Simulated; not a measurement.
# C₃H₉FGeO: single points with varied inputs, part 2 of 2

Gaussian basis; the settings change from run to run. Earlier steps stand in the parts before.

### 7 revPBE/pcseg-2

This run has coordinates scaled by 1.12.

File in.yaml:

```yaml
crystal:
  periodic: [false, false, false]
  atoms:
    - {symbol: C, position_ang: [-0.187462, -0.595798, 1.622127]}
    - {symbol: C, position_ang: [0.502518, -0.237518, 0.113188]}
    - {symbol: C, position_ang: [1.442002, -1.512279, -0.489025]}
    - {symbol: O, position_ang: [-0.644939, 0.058553, -0.959937]}
    - {symbol: Ge, position_ang: [-1.357660, 1.873887, -1.194498]}
    - {symbol: F, position_ang: [-2.426830, 2.327364, 0.374221]}
    - {symbol: H, position_ang: [0.684003, -0.830460, 2.448799]}
    - {symbol: H, position_ang: [-0.908492, -1.580208, 1.527361]}
    - {symbol: H, position_ang: [-0.865760, 0.337150, 2.027634]}
    - {symbol: H, position_ang: [1.220245, 0.759496, 0.229888]}
    - {symbol: H, position_ang: [0.746961, -2.508784, -0.636641]}
    - {symbol: H, position_ang: [2.349471, -1.782988, 0.285603]}
    - {symbol: H, position_ang: [1.927654, -1.218450, -1.571585]}
    - {symbol: H, position_ang: [-2.421912, 1.822604, -2.532092]}
    - {symbol: H, position_ang: [-0.084214, 3.030310, -1.212338]}
basis:
  gaussian: {orbitals: pcseg-2}
hamiltonian: {xc: {name: revPBE}}
```

Run with:

```sh
dft run in.yaml --threads 2 --pin off --events-out ev --progress --plain --max-ram 20480MiB --backend cpu
```

The log of the run:

```text
Functional definition: revPBE
  name "revPBE"
  cite "Zhang & Yang, Phys. Rev. Lett. 80, 890 (1998) doi:10.1103/PhysRevLett.80.890"
  cite "Perdew, Burke & Ernzerhof, Phys. Rev. Lett. 77, 3865 (1996) doi:10.1103/PhysRevLett.77.3865"
  parameter kappa = 1.245
  parameter beta = 0.06672455060314922
  exchange = pbe_x(kappa = kappa, mu = beta*pi^2/3)
  correlation = pbe_c(beta = beta)
1629 factors; their error is unknown
mean field evaluation 1: about -64520.2207 eV, gradient 8.7e1 eV
mean field evaluation 2: about -64373.4012 eV, gradient 2.4e2 eV
mean field evaluation 4: about -64535.1222 eV, gradient 2.1e1 eV
mean field evaluation 8: about -64535.9605 eV, gradient 7.8e-1 eV
mean field evaluation 16: about -64535.8766 eV, gradient 3.2e-3 eV
mean field -64535.87655773 eV, -2371.6497195085 hartree, gradient 3.1e-5 eV, S^2 0.000000; 0 other end points of the search recorded, 0 dependent functions left out
reference -64535.87664293 eV, -2371.6497226395 hartree; 38, 38 occupied and 281, 281 virtual orbitals, 1629 factors
Total energy: -64535.87664293 eV, -2371.6497226395 hartree
```

Run time: 12 s. Hardware: 2 threads, shared host.

### 8 r2SCAN50/def2-SVPD

This run has unrestricted orbitals, density fitting with def2-universal-jkfit, D3(BJ) dispersion, the search for lower states set to off.

File in.yaml:

```yaml
crystal:
  periodic: [false, false, false]
  atoms:
    - {symbol: C, position_ang: [-0.167377, -0.531962, 1.448328]}
    - {symbol: C, position_ang: [0.448677, -0.212070, 0.101061]}
    - {symbol: C, position_ang: [1.287502, -1.350249, -0.436630]}
    - {symbol: O, position_ang: [-0.575839, 0.052279, -0.857087]}
    - {symbol: Ge, position_ang: [-1.212197, 1.673114, -1.066516]}
    - {symbol: F, position_ang: [-2.166813, 2.078003, 0.334126]}
    - {symbol: H, position_ang: [0.610717, -0.741482, 2.186428]}
    - {symbol: H, position_ang: [-0.811153, -1.410900, 1.363715]}
    - {symbol: H, position_ang: [-0.773000, 0.301027, 1.810388]}
    - {symbol: H, position_ang: [1.089505, 0.678122, 0.205258]}
    - {symbol: H, position_ang: [0.666929, -2.239986, -0.568430]}
    - {symbol: H, position_ang: [2.097742, -1.591953, 0.255003]}
    - {symbol: H, position_ang: [1.721120, -1.087902, -1.403201]}
    - {symbol: H, position_ang: [-2.162422, 1.627325, -2.260796]}
    - {symbol: H, position_ang: [-0.075191, 2.705634, -1.082445]}
basis:
  gaussian: {orbitals: def2-SVPD, fitting: {mean_field: def2-universal-jkfit}}
magnetization: {spin_polarized: true, initial_magnetization: 0}
hamiltonian: {xc: {name: r2SCAN50}, dispersion: d3bj}
scf: {lower_state_search: off}
output: {forces: true}
```

The command is unchanged.

The log of the run, cut to the lines that bear on the results:

```text
Warning: the engine holds no damping parameters fitted to this dispersion correction and functional, so the run takes those fitted to r2scan50 beside the three-body term, which d3bj leaves out (hamiltonian.dispersion, under Limitations)
Functional definition: r2SCAN50
  name "r2SCAN50"
  cite "Bursch, Neugebauer, Ehlert & Grimme, J. Chem. Phys. 156, 134105 (2022) doi:10.1063/5.0086040"
  cite "Furness, Kaplan, Ning, Perdew & Sun, J. Phys. Chem. Lett. 11, 8208 (2020) doi:10.1021/acs.jpclett.0c02405"
  cite "Furness, Kaplan, Ning, Perdew & Sun, J. Phys. Chem. Lett. 11, 9248 (2020) doi:10.1021/acs.jpclett.0c03077"
  parent r2scan
[...]
807 factors; integrals over basis functions are off by at most 3.5e-1 eV
[...]
mean field -64521.83989740 eV, -2371.1338817558 hartree, gradient 5.7e-6 eV, S^2 0.000000; 0 other end points of the search recorded, 0 dependent functions left out
[...]
reference -64521.83990871 eV, -2371.1338821711 hartree; 38, 38 occupied and 178, 178 virtual orbitals, 807 factors
[...]
Atom 5 at    -2.166813     2.078003     0.334126 Å, force     0.174365    -0.088371    -0.196886 eV/Å
Atom 6 at     0.610717    -0.741482     2.186428 Å, force    -0.045926     0.022389    -0.067201 eV/Å
Atom 7 at    -0.811153    -1.410900     1.363715 Å, force     0.059444     0.074835    -0.010639 eV/Å
Atom 8 at    -0.773000     0.301027     1.810388 Å, force     0.042705    -0.052604    -0.043391 eV/Å
Atom 9 at     1.089505     0.678122     0.205258 Å, force    -0.091329    -0.085803    -0.030974 eV/Å
Atom 10 at     0.666929    -2.239986    -0.568430 Å, force     0.036884     0.088017     0.017252 eV/Å
Atom 11 at     2.097742    -1.591953     0.255003 Å, force    -0.064438     0.025977    -0.045576 eV/Å
Atom 12 at     1.721120    -1.087902    -1.403201 Å, force    -0.046408    -0.006556     0.080266 eV/Å
Atom 13 at    -2.162422     1.627325    -2.260796 Å, force     0.166516     0.035409     0.235690 eV/Å
Atom 14 at    -0.075191     2.705634    -1.082445 Å, force    -0.219874    -0.214541     0.027441 eV/Å
Dipole moment:     0.383976     0.039191    -0.208917 e Å
Checks for a lower state left out: stability, starts, cluster_reference, orbital_swaps, neighbouring_geometries, increment
```

Wall time 20 s (2 threads, shared host).

Largest force 0.664 eV/Å, dipole 2.11 D, ⟨S²⟩ 0.000.

### 9 CCSD(T)/def2-TZVP

Changes to in.yaml since step 8:

```diff
@@ -19,6 +19,4 @@
 basis:
-  gaussian: {orbitals: def2-SVPD, fitting: {mean_field: def2-universal-jkfit}}
-magnetization: {spin_polarized: true, initial_magnetization: 0}
-hamiltonian: {xc: {name: r2SCAN50}, dispersion: d3bj}
-scf: {lower_state_search: off}
-output: {forces: true}
+  gaussian: {orbitals: def2-TZVP}
+hamiltonian: {xc: {name: HF}}
+correlation: {method: ccsd_t}
```

Run with:

```sh
dft run in.yaml --threads 2 --pin off --events-out ev --progress --plain --max-ram 20480MiB --backend cuda --devices 0, --max-vram 18GiB
```

The log of the run, cut to the lines that bear on the results:

```text
Functional definition: HF
  name "HF"
  cite "Fock, Z. Phys. 61, 126 (1930) doi:10.1007/BF01340294"
  parent pbe
[...]
1782 factors; integrals over basis functions are off by at most 1.2e-3 eV
[...]
mean field -64455.49020307 eV, -2368.6955754625 hartree, gradient 6.2e-7 eV, S^2 0.000000; 0 other end points of the search recorded, 0 dependent functions left out
14 core orbitals not correlated: weight in the atoms' cores, before any rotation towards them, 1.000 or more for the frozen orbitals, at most 0.000 for the correlated occupied ones
reference -64455.49020307 eV, -2368.6955754625 hartree; 24, 24 occupied and 219, 219 virtual orbitals, 1782 factors
second order -33.88312011 eV of doubles, -0.00000000 eV of singles
cycle   1  -34.00108231 eV  change   -1.2e-1 eV  update   1.3e-1
[...]
cycle   9  -35.04665139 eV  change   -3.2e-5 eV  update   2.7e-5
perturbative correction -1.25233662 eV, -0.0460225220 hartree
Total energy: -64491.78919109 eV, -2370.0295386677 hartree
```

Wall time 4.5 s (1 × H100 (card shared with other runs) with 2 threads, shared host); peak host memory 0.84 GiB.

T1 0.012.

### 10 PBE0/cc-pVTZ

Set apart from the defaults: D4 dispersion, high accuracy, the search for lower states set to light.

Changes to in.yaml since step 9:

```diff
@@ -19,4 +19,6 @@
 basis:
-  gaussian: {orbitals: def2-TZVP}
-hamiltonian: {xc: {name: HF}}
-correlation: {method: ccsd_t}
+  gaussian: {orbitals: cc-pVTZ}
+hamiltonian: {xc: {name: PBE0}, dispersion: d4}
+accuracy: high
+scf: {lower_state_search: light}
+output: {forces: true}
```

Run with:

```sh
dft run in.yaml --threads 2 --pin off --events-out ev --progress --plain --max-ram 20480MiB --backend cpu
```

The log of the run, cut to the lines that bear on the results:

```text
Functional definition: PBE0
  name "PBE0"
  cite "Adamo & Barone, J. Chem. Phys. 110, 6158 (1999) doi:10.1063/1.478522"
  cite "Perdew, Burke & Ernzerhof, Phys. Rev. Lett. 77, 3865 (1996) doi:10.1103/PhysRevLett.77.3865"
  parent pbe
[...]
5738 factors; integrals over basis functions are off by at most 1.7e-8 eV
[...]
mean field -64529.73248931 eV, -2371.4239291586 hartree, gradient 1.7e-8 eV, S^2 0.000000; 0 other end points of the search recorded, 0 dependent functions left out
[...]
reference -64529.73249292 eV, -2371.4239292911 hartree; 38, 38 occupied and 281, 281 virtual orbitals, 5738 factors
Total energy: -64529.99605815 eV, -2371.4336151347 hartree
Atom 0 at    -0.167377    -0.531962     1.448328 Å, force    -0.012957    -0.003241     0.023902 eV/Å
Atom 1 at     0.448677    -0.212070     0.101061 Å, force     0.030737     0.033129     0.012277 eV/Å
[...]
Atom 5 at    -2.166813     2.078003     0.334126 Å, force     0.041491    -0.018688    -0.053677 eV/Å
Atom 6 at     0.610717    -0.741482     2.186428 Å, force    -0.015577     0.002111    -0.012476 eV/Å
Atom 7 at    -0.811153    -1.410900     1.363715 Å, force     0.014112     0.018881     0.001074 eV/Å
Atom 8 at    -0.773000     0.301027     1.810388 Å, force     0.009476    -0.018690    -0.012393 eV/Å
Atom 9 at     1.089505     0.678122     0.205258 Å, force    -0.020298    -0.022108    -0.004568 eV/Å
Atom 10 at     0.666929    -2.239986    -0.568430 Å, force     0.013297     0.020749     0.002532 eV/Å
Atom 11 at     2.097742    -1.591953     0.255003 Å, force    -0.014980     0.002646    -0.014204 eV/Å
Atom 12 at     1.721120    -1.087902    -1.403201 Å, force    -0.010690    -0.005485     0.020709 eV/Å
Atom 13 at    -2.162422     1.627325    -2.260796 Å, force     0.018348    -0.003067     0.022686 eV/Å
Atom 14 at    -0.075191     2.705634    -1.082445 Å, force    -0.016979    -0.021487    -0.000477 eV/Å
Dipole moment:     0.345473     0.019177    -0.180406 e Å
```

It took 97 s on 2 threads, shared host; peak memory 3.6 GiB.

Largest force 0.080 eV/Å, dipole 1.87 D.

### 11 The runs in one table

| level | charge | multiplicity | geometry | functions | energy (eV) | time |
| --- | --- | --- | --- | --- | --- | --- |
| revPBE0/aug-pcseg-2 | 1 | 2 | shaken | 496 | -64524.495 | 32 s |
| r2SCANh/def2-SVP | 0 | 1 | relaxed | 147 | -64523.455 | 8.5 s |
| SVWN5/STO-3G | 0 | 1 | shaken | 52 | -63626.941 | 0.96 s |
| r2SCAN50/def2-TZVPD | -1 | 2 | relaxed | 326 | -64536.681 | 4.1 min |
| RPBE/cc-pVDZ | 0 | 1 | relaxed | 142 | -64539.064 | 30 s |
| revPBE/pcseg-2 | 0 | 1 | scaled | 319 | -64535.877 | 12 s |
| r2SCAN50/def2-SVPD | 0 | 1 | relaxed | 216 | -64521.955 | 20 s |
| CCSD(T)/def2-TZVP | 0 | 1 | relaxed | 257 | -64491.789 | 4.5 s |
| PBE0/cc-pVTZ | 0 | 1 | relaxed | 319 | -64529.996 | 97 s |

### 12 Outcome

The summary covers parts 1 to 2.

| quantity | value |
| --- | --- |
| runs | 9 |
| quickest | SVWN5/STO-3G, 0.96 s |
| slowest | r2SCAN50/def2-TZVPD, 4.1 min |
| spread of total energies, same state and geometry | 47.3 eV |
| dipole, same state and geometry | 1.68 to 2.11 D |

**Reading.** Run time spans a factor of 254, from SVWN5/STO-3G to r2SCAN50/def2-TZVPD. The jobs differ in tasks and options as well as level. At the PBE0-D4/def2-TZVP geometry and in the same state, runs without warnings or point charges leave forces up to 1.41 eV/Å (RPBE/cc-pVDZ). At that geometry and state the dipole changes by 25 % between the lowest and highest value.

Hardware used for the timed runs behind this: 2 threads (processor not recorded), plus one NVIDIA H100 GPU for 2 of the runs. Some GPUs were shared with other jobs. The program was a development build.
